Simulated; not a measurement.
**BeSiH (quartet): one geometry, many settings at distance Si1–H3 = 1.843 Å**

What do other methods and options give for BeSiH (quartet) at this geometry, and how long do they take?

Method: the settings change from run to run; program: unnamed code, Gaussian basis.

17 further runs of the same task are left out: 13 that didn't finish, 4 set aside as unsound or not needed. Runs told in other sessions of the task aren't counted.

**1. The geometry**

The geometry derives from a PBE0/def2-TZVP stationary point (not a proven minimum). One bond is set to the value named and the two fragments are kept rigid.

3 atoms, charge 0, spin multiplicity 4.

Atoms are counted from 1 here; the program's logs count them from 0.

Bond lengths: Si1–Be2 2.079 Å.

As a file:

```xyz
3
charge 0, multiplicity 4
Si    0.0000    0.0000    0.0787
Be    0.0000    0.0000   -2.0005
H     0.0000    0.0000    1.9217
```

**2. NEVPT4(SD)(5,4)/STO-3G**

Contents of in.yaml:

```yaml
crystal:
  periodic: [false, false, false]
  atoms:
    - {symbol: Si, position_ang: [0.000000, 0.000000, 0.078733]}
    - {symbol: Be, position_ang: [0.000000, 0.000000, -2.000467]}
    - {symbol: H, position_ang: [0.000000, 0.000000, 1.921733]}
basis:
  gaussian: {orbitals: STO-3G, point_charges: [{charge: -1.00, position_ang: [2.640, 0.404, 0.538]}]}
magnetization: {spin_polarized: false, initial_magnetization: 3}
correlation: {method: fic_nevpt4_sd, electrons: all, active_space: {window: {electrons: 5, orbitals: 4}}}
scf: {lower_state_search: off}
```

Launch:

```
dft run in.yaml --threads 1 --pin off --events-out ev --progress --plain --max-ram 2393MiB
```

Standard output:

```text
Functional definition: HF
  name "HF"
  cite "Fock, Z. Phys. 61, 126 (1930) doi:10.1007/BF01340294"
  parent pbe
  exchange = exact_x
  correlation = 0
these checks for a lower state are left out or cut short: stability, starts, cluster_reference, orbital_swaps, neighbouring_geometries, increment
164 factors; integrals over basis functions are off by at most 3.4e-4 eV
mean field evaluation 1: about -8171.7084 eV, gradient 1.4e1 eV
mean field evaluation 2: about -8172.0096 eV, gradient 1.4e1 eV
mean field evaluation 4: about -8174.7134 eV, gradient 3.0e0 eV
mean field evaluation 8: about -8175.1816 eV, gradient 7.1e-1 eV
mean field evaluation 16: about -8175.2101 eV, gradient 1.5e-3 eV
mean field -8175.21012208 eV, -300.4334306300 hartree, gradient 1.7e-6 eV, S^2 3.750000; 0 other end points of the search recorded, 0 dependent functions left out
reference -8175.21012208 eV, -300.4334306300 hartree; 11, 8 occupied and 4, 7 virtual orbitals, 164 factors
state -8175.21012208 eV, -300.4334306300 hartree
state -8175.21012208 eV, -300.4334306300 hartree; corrected -8177.37898485 eV, -300.5131348667 hartree
WARN: 1 active orbitals are nearly empty or full. The corrections depend on them more than the energy does, and are more stable in an active space without them
Total energy: -8177.37898485 eV, -300.5131348667 hartree
Checks for a lower state left out: stability, starts, cluster_reference, orbital_swaps, neighbouring_geometries, increment
```

Wall time 0.21 s (1 thread of Arm Neoverse V1, shared host).

From the report: 4 determinants; active occupations 2.00, 1.00, 1.00, 1.00. The report marks this result as in doubt.

**3. CASCI(7,6)/def2-SVP**

Contents of in.yaml:

```yaml
crystal:
  periodic: [false, false, false]
  atoms:
    - {symbol: Si, position_ang: [0.000000, 0.000000, 0.078733]}
    - {symbol: Be, position_ang: [0.000000, 0.000000, -2.000467]}
    - {symbol: H, position_ang: [0.000000, 0.000000, 1.921733]}
basis:
  gaussian: {orbitals: def2-SVP}
magnetization: {spin_polarized: false, initial_magnetization: 3}
correlation: {active_space: {window: {electrons: 7, orbitals: 6}, fixed_orbitals: true, states: [{multiplicity: 4, weights: [0.5, 1]}, {multiplicity: 6, weights: [1]}], root: 1}}
output: {forces: true}
```

Same command.

Standard output, shortened:

```text
Functional definition: HF
  name "HF"
  cite "Fock, Z. Phys. 61, 126 (1930) doi:10.1007/BF01340294"
  parent pbe
[...]
541 factors; integrals over basis functions are off by at most 1.8e-7 eV
[...]
mean field -8269.33445825 eV, -303.8924361846 hartree, gradient 3.4e-6 eV, S^2 3.750000; 0 other end points of the search recorded, 0 dependent functions left out
reference -8269.33445825 eV, -303.8924361846 hartree; 11, 8 occupied and 21, 24 virtual orbitals, 541 factors
state -8269.74668210 eV, -303.9075851315 hartree
state -8266.47847518 eV, -303.7874807426 hartree
state -8264.96975718 eV, -303.7320363785 hartree
[...]
Total energy: -8266.47847518 eV, -303.7874807426 hartree
Atom 0 at     0.000000     0.000000     0.078733 Å, force     0.000000     0.000000     1.465103 eV/Å
Atom 1 at     0.000000     0.000000    -2.000467 Å, force    -0.000000     0.000000    -2.261012 eV/Å
Atom 2 at     0.000000     0.000000     1.921733 Å, force    -0.000000    -0.000000     0.795909 eV/Å
Dipole moment:     0.000000    -0.000000    -0.379979 e Å
```

Run time: 0.39 s. Hardware: 1 thread of Arm Neoverse V1, shared host.

From the report: 32 determinants; active occupations (of the averaged states) 1.99, 1.59, 1.00, 1.00, 0.81, 0.62.

**4. CCSDT on ROHF/6-31G**

Contents of in.yaml:

```yaml
crystal:
  periodic: [false, false, false]
  atoms:
    - {symbol: Si, position_ang: [0.000000, 0.000000, 0.078733]}
    - {symbol: Be, position_ang: [0.000000, 0.000000, -2.000467]}
    - {symbol: H, position_ang: [0.000000, 0.000000, 1.921733]}
basis:
  gaussian: {orbitals: 6-31G, point_charges: [{charge: 0.50, position_ang: [3.292, 0.145, 0.627]}]}
magnetization: {spin_polarized: false, initial_magnetization: 3}
correlation: {method: ccsdt, electrons: valence}
scf: {lower_state_search: full}
```

The command is unchanged.

Standard output, shortened:

```text
Functional definition: HF
  name "HF"
  cite "Fock, Z. Phys. 61, 126 (1930) doi:10.1007/BF01340294"
  parent pbe
[...]
492 factors; integrals over basis functions are off by at most 1.0e-7 eV
[...]
mean field -8271.56152143 eV, -303.9742792470 hartree, gradient 3.0e-6 eV, S^2 3.750000; 6 other end points of the search recorded, 0 dependent functions left out
[...]
determinant -8271.56152143 eV, -303.9742792470 hartree, with singles and doubles -8273.59068275 eV, -304.0488495499 hartree
determinant -8268.18817578 eV, -303.8503110806 hartree, with singles and doubles -8270.29383806 eV, -303.9276927423 hartree
5 core orbitals not correlated, not the lowest: weight in the atoms' cores, before any rotation towards them, 1.000 or more for the frozen orbitals, at most 0.000 for the correlated occupied ones
reference -8271.56152143 eV, -303.9742792470 hartree; 6, 3 occupied and 13, 16 virtual orbitals, 492 factors
second order -1.30654384 eV of doubles, -0.06672750 eV of singles
cycle   1  -1.74641035 eV  change   -3.7e-1 eV  update   7.7e-2
[...]
cycle  19  -2.11135262 eV  change   -3.3e-7 eV  update   3.9e-7
Total energy: -8273.67287406 eV, -304.0518700247 hartree
```

It took 1.7 s on 1 thread of Arm Neoverse V1, shared host.

From the report: correlation -2.1114 eV; T1 0.031; largest double amplitude 0.08.

**5. CCSD(T)/6-31G**

Contents of in.yaml:

```yaml
crystal:
  periodic: [false, false, false]
  atoms:
    - {symbol: Si, position_ang: [0.000000, 0.000000, 0.078733]}
    - {symbol: Be, position_ang: [0.000000, 0.000000, -2.000467]}
    - {symbol: H, position_ang: [0.000000, 0.000000, 1.921733]}
basis:
  gaussian: {orbitals: 6-31G}
magnetization: {spin_polarized: true, initial_magnetization: 3}
hamiltonian: {xc: {name: PBE}}
correlation: {method: ccsd_t, electrons: valence}
scf: {omitted_lower_state_checks: [cluster_reference]}
output: {forces: true}
```

Same command.

Standard output, shortened:

```text
Functional definition: PBE
  name "PBE"
  cite "Perdew, Burke & Ernzerhof, Phys. Rev. Lett. 77, 3865 (1996) doi:10.1103/PhysRevLett.77.3865"
  parent pbe
[...]
297 factors; integrals over basis functions are off by at most 2.2e-4 eV
[...]
mean field -8284.72662413 eV, -304.4580878474 hartree, gradient 6.2e-6 eV, S^2 3.753412; 0 other end points of the search recorded, 0 dependent functions left out
5 core orbitals not correlated, not the lowest: weight in the atoms' cores, before any rotation towards them, 1.000 or more for the frozen orbitals, at most 0.000 for the correlated occupied ones
reference -8271.13412465 eV, -303.9585727048 hartree; 6, 3 occupied and 13, 16 virtual orbitals, 297 factors
second order -1.54810792 eV of doubles, -0.22800141 eV of singles
cycle   1  -2.08273889 eV  change   -3.1e-1 eV  update   6.8e-2
[...]
cycle  14  -2.31175627 eV  change    2.0e-6 eV  update   1.6e-6
perturbative correction -0.06987915 eV, -0.0025680115 hartree
[...]
Total energy: -8273.51576008 eV, -304.0460961924 hartree
Atom 0 at     0.000000     0.000000     0.078733 Å, force    -0.000000    -0.000000     2.901099 eV/Å
Atom 1 at     0.000000     0.000000    -2.000467 Å, force     0.000000     0.000000    -0.571142 eV/Å
Atom 2 at     0.000000     0.000000     1.921733 Å, force     0.000000     0.000000    -2.329957 eV/Å
Dipole moment:     0.000000    -0.000000    -0.020238 e Å
Checks for a lower state left out: cluster_reference
```

Run time: 1.6 s. Hardware: 1 thread of Arm Neoverse V1, shared host.

From the report: ⟨S²⟩ of the determinant 3.753 (pure quartet: 3.75); correlation -2.3816 eV; T1 0.033; largest double amplitude 0.10. The orbitals are Kohn-Sham ones, so correlation energy and T1 don't compare with those on Hartree-Fock orbitals.

**6. CCSDT(Q) on ROHF/STO-3G**

Contents of in.yaml:

```yaml
crystal:
  periodic: [false, false, false]
  atoms:
    - {symbol: Si, position_ang: [0.000000, 0.000000, 0.078733]}
    - {symbol: Be, position_ang: [0.000000, 0.000000, -2.000467]}
    - {symbol: H, position_ang: [0.000000, 0.000000, 1.921733]}
basis:
  gaussian: {orbitals: STO-3G}
magnetization: {spin_polarized: false, initial_magnetization: 3}
correlation: {method: ccsdt_q, electrons: valence}
```

The command is unchanged.

Standard output, shortened:

```text
Functional definition: HF
  name "HF"
  cite "Fock, Z. Phys. 61, 126 (1930) doi:10.1007/BF01340294"
  parent pbe
[...]
233 factors; integrals over basis functions are off by at most 9.8e-8 eV
[...]
mean field -8174.60986080 eV, -300.4113714349 hartree, gradient 2.1e-6 eV, S^2 3.750000; 5 other end points of the search recorded, 0 dependent functions left out
[...]
determinant -8174.60986080 eV, -300.4113714349 hartree, with singles and doubles -8176.89955875 eV, -300.4955162824 hartree
determinant -8172.19375950 eV, -300.3225813498 hartree, with singles and doubles -8173.60342595 eV, -300.3743856363 hartree
determinant -8171.76452283 eV, -300.3068071929 hartree, with singles and doubles -8173.35402591 eV, -300.3652203537 hartree
5 core orbitals not correlated, not the lowest: weight in the atoms' cores, before any rotation towards them, 0.999 or more for the frozen orbitals, at most 0.000 for the correlated occupied ones
reference -8174.60986080 eV, -300.4113714349 hartree; 6, 3 occupied and 4, 7 virtual orbitals, 233 factors
second order -1.42431799 eV of doubles, -0.05730249 eV of singles
cycle   1  -1.92323402 eV  change   -4.4e-1 eV  update   9.6e-2
[...]
cycle  20  -2.41170953 eV  change    6.9e-7 eV  update   2.1e-7
perturbative correction -0.00118944 eV, -0.0000437112 hartree
Total energy: -8177.02275978 eV, -300.5000438367 hartree
```

Wall time 2.2 s (1 thread of Arm Neoverse V1, shared host).

From the report: correlation -2.4129 eV; T1 0.031; largest double amplitude 0.12.

**7. CCSD/6-31++G****

Contents of in.yaml:

```yaml
crystal:
  periodic: [false, false, false]
  atoms:
    - {symbol: Si, position_ang: [0.000000, 0.000000, 0.078733]}
    - {symbol: Be, position_ang: [0.000000, 0.000000, -2.000467]}
    - {symbol: H, position_ang: [0.000000, 0.000000, 1.921733]}
basis:
  gaussian: {orbitals: "6-31++G**"}
magnetization: {spin_polarized: true, initial_magnetization: 3}
hamiltonian: {xc: {name: r2SCAN}}
correlation: {method: ccsd, electrons: valence}
output: {forces: true}
```

The command is unchanged.

Standard output, shortened:

```text
Functional definition: r2SCAN
  name "r2SCAN"
  cite "Furness, Kaplan, Ning, Perdew & Sun, J. Phys. Chem. Lett. 11, 8208 (2020) doi:10.1021/acs.jpclett.0c02405"
  cite "Furness, Kaplan, Ning, Perdew & Sun, J. Phys. Chem. Lett. 11, 9248 (2020) doi:10.1021/acs.jpclett.0c03077"
  parent r2scan
[...]
406 factors; integrals over basis functions are off by at most 1.6e-3 eV
[...]
mean field -8289.00813105 eV, -304.6154303246 hartree, gradient 7.3e-6 eV, S^2 3.763811; 0 other end points of the search recorded, 0 dependent functions left out
5 core orbitals not correlated, not the lowest: weight in the atoms' cores, before any rotation towards them, 1.000 or more for the frozen orbitals, at most 0.000 for the correlated occupied ones
reference -8271.70471687 eV, -303.9795415822 hartree; 6, 3 occupied and 37, 40 virtual orbitals, 406 factors
second order -2.60571306 eV of doubles, -0.16512716 eV of singles
cycle   1  -3.11683367 eV  change   -3.5e-1 eV  update   6.5e-2
[...]
cycle  14  -3.33042703 eV  change    1.7e-6 eV  update   1.2e-6
[...]
Total energy: -8275.03514390 eV, -304.1019325180 hartree
Atom 0 at     0.000000     0.000000     0.078733 Å, force    -0.000000    -0.000000     2.897004 eV/Å
Atom 1 at     0.000000     0.000000    -2.000467 Å, force     0.000000     0.000000     0.021681 eV/Å
Atom 2 at     0.000000     0.000000     1.921733 Å, force     0.000000    -0.000000    -2.918685 eV/Å
Dipole moment:     0.000000     0.000000    -0.030985 e Å
```

Run time: 8 s. Hardware: 1 thread of Arm Neoverse V1, shared host.

From the report: ⟨S²⟩ of the determinant 3.764 (pure quartet: 3.75); correlation -3.3304 eV; T1 0.025; largest double amplitude 0.05. The orbitals are Kohn-Sham ones, so correlation energy and T1 don't compare with those on Hartree-Fock orbitals.

**8. The runs in one table**

 † marks a result that the program doubts.

```csv
level,correlated,functions,energy (eV),time
"NEVPT4(SD)(5,4)/STO-3G (beside a point charge) †",all,15,-8177.3790,0.21 s
"CASCI(7,6)/def2-SVP (excited root 1 of an average)",,32,-8266.4785,0.39 s
CCSDT on ROHF/6-31G (beside a point charge),valence,24,-8273.6729,1.7 s
CCSD(T)/6-31G (on PBE orbitals),valence,24,-8273.5158,1.6 s
CCSDT(Q) on ROHF/STO-3G,valence,15,-8177.0228,2.2 s
CCSD/6-31++G** (on r2SCAN orbitals),valence,48,-8275.0351,8 s
```

**9. Outcome**

| quantity | value |
| --- | --- |
| runs | 6 |
| quickest | NEVPT4(SD)(5,4)/STO-3G (beside a point charge) †, 0.21 s |
| slowest | CCSD/6-31++G** (on r2SCAN orbitals), 8 s |

**Reading.** Total energies in different bases, with other cores or another treatment of relativity can't be set against each other. CCSD/6-31++G** (on r2SCAN orbitals) took 38 times as long as NEVPT4(SD)(5,4)/STO-3G (beside a point charge) †; the jobs differ in more than the method.
